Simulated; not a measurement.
Relaxation of a periodic cell of 47 atoms, Zr16O30F (host ZrO2, host structure Pbca, dopant F, one O atom removed), cell charge +1, to a largest force component of 0.03 eV/Å in at most 60 steps.

Method: DFT PBEsol, scalar-relativistic, plane waves, PAW. Settings: PAW set soft_1, cutoff 420 eV, k mesh 2x2x1, gaussian smearing 0.05 eV, no spin polarisation.

```xyz
47
Lattice="-5.2188 -5.3104 0.0000 5.2188 -5.3104 0.0000 0.0000 0.0000 10.2164" Properties=species:S:1:pos:R:3
Zr -2.408 -6.203 1.432
Zr -0.200 -8.807 1.399
Zr 2.462 -3.493 3.669
Zr 0.225 -0.826 3.658
Zr -0.193 -9.836 6.510
Zr -2.369 -7.088 6.533
Zr 2.421 -4.489 8.809
Zr 0.235 -1.860 8.815
O -0.843 -7.029 0.370
O 3.504 -4.381 0.321
O 1.286 -2.208 2.260
O 3.934 -4.796 2.854
O -1.291 -7.470 2.817
F 0.879 -4.373 4.734
O -3.488 -7.050 4.850
O 3.493 -3.532 5.497
O -0.875 -6.272 5.422
O 1.271 -3.065 7.396
O -3.915 -5.779 7.395
O -1.313 -8.427 7.955
O -1.294 -5.816 7.944
O 0.876 -3.569 9.876
O -3.492 -6.148 9.902
Zr 2.830 -6.179 1.429
Zr -0.197 -3.498 1.403
Zr -2.766 -3.510 3.723
Zr 0.249 -6.186 3.703
Zr -0.184 -4.465 6.477
Zr 2.841 -7.063 6.534
Zr -2.813 -4.488 8.800
Zr 0.228 -7.160 8.779
O -0.861 -1.753 0.348
O -1.748 -4.368 0.342
O -3.921 -4.871 2.270
O 1.307 -7.429 2.327
O -1.348 -4.802 2.815
O -1.335 -2.184 2.786
O 0.844 -9.746 4.759
O 1.689 -7.035 4.811
O -1.751 -3.555 5.467
O -0.869 -0.909 5.474
O 1.329 -8.439 7.423
O 1.320 -5.790 7.401
O -1.364 -3.150 7.931
O 3.936 -5.742 7.965
O 0.832 -8.859 9.824
O 1.745 -6.229 9.884
```

Task: Where does it end, and by what steps?

Result: It converged. Limits of this set-up: coarse k mesh, PAW files made for another functional, no spin, though dangling bonds at a vacancy may carry it, a small cell, in which the defect meets its images, a typed lattice constant that wasn't relaxed here, charged cell in a uniform background, uncorrected. After 5 steps the energy has fallen by 1.522 eV; Zr28 moved furthest, 0.19 Å.

```
step  energy less start (eV)  largest force component (eV/Å)  accepted
   0                  0.0000                           3.526       yes
   1                 -1.1743                           0.897       yes
   2                 -1.4865                           0.296       yes
   3                 -1.5142                           0.115       yes
   4                 -1.5216                           0.043       yes
   5                 -1.5221                           0.012       yes
```

```xyz
47
Lattice="-5.2188 -5.3104 0.0000 5.2188 -5.3104 0.0000 0.0000 0.0000 10.2164" Properties=species:S:1:pos:R:3
Zr -2.381 -6.134 1.387
Zr -0.204 -8.814 1.391
Zr 2.492 -3.451 3.649
Zr 0.235 -0.836 3.709
Zr -0.214 -9.782 6.523
Zr -2.397 -7.136 6.516
Zr 2.389 -4.471 8.810
Zr 0.225 -1.814 8.804
O -0.880 -7.090 0.337
O 3.469 -4.417 0.355
O 1.332 -2.235 2.296
O 3.916 -4.834 2.793
O -1.282 -7.499 2.804
F 0.911 -4.421 4.811
O -3.517 -7.127 4.783
O 3.490 -3.536 5.435
O -0.890 -6.144 5.461
O 1.277 -3.135 7.400
O -3.910 -5.785 7.413
O -1.318 -8.430 7.910
O -1.307 -5.774 7.947
O 0.877 -3.542 9.880
O -3.499 -6.192 9.892
Zr 2.840 -6.152 1.416
Zr -0.233 -3.468 1.398
Zr -2.800 -3.477 3.710
Zr 0.196 -6.221 3.679
Zr -0.283 -4.481 6.642
Zr 2.836 -7.118 6.526
Zr -2.854 -4.471 8.813
Zr 0.222 -7.129 8.808
O -0.872 -1.755 0.336
O -1.752 -4.417 0.339
O -3.878 -4.835 2.320
O 1.305 -7.458 2.295
O -1.202 -4.840 2.796
O -1.298 -2.176 2.811
O 0.910 -9.737 4.785
O 1.730 -7.066 4.781
O -1.665 -3.512 5.436
O -0.884 -0.861 5.436
O 1.305 -8.431 7.412
O 1.298 -5.773 7.407
O -1.328 -3.134 7.940
O 3.913 -5.785 7.918
O 0.867 -8.854 9.880
O 1.711 -6.180 9.906
```

Whether the end is a true minimum wasn't checked by a vibrational analysis.

Time of the run: 53 s on 4 threads of Arm Neoverse V2, on a shared host, peak memory 2.5 GiB.
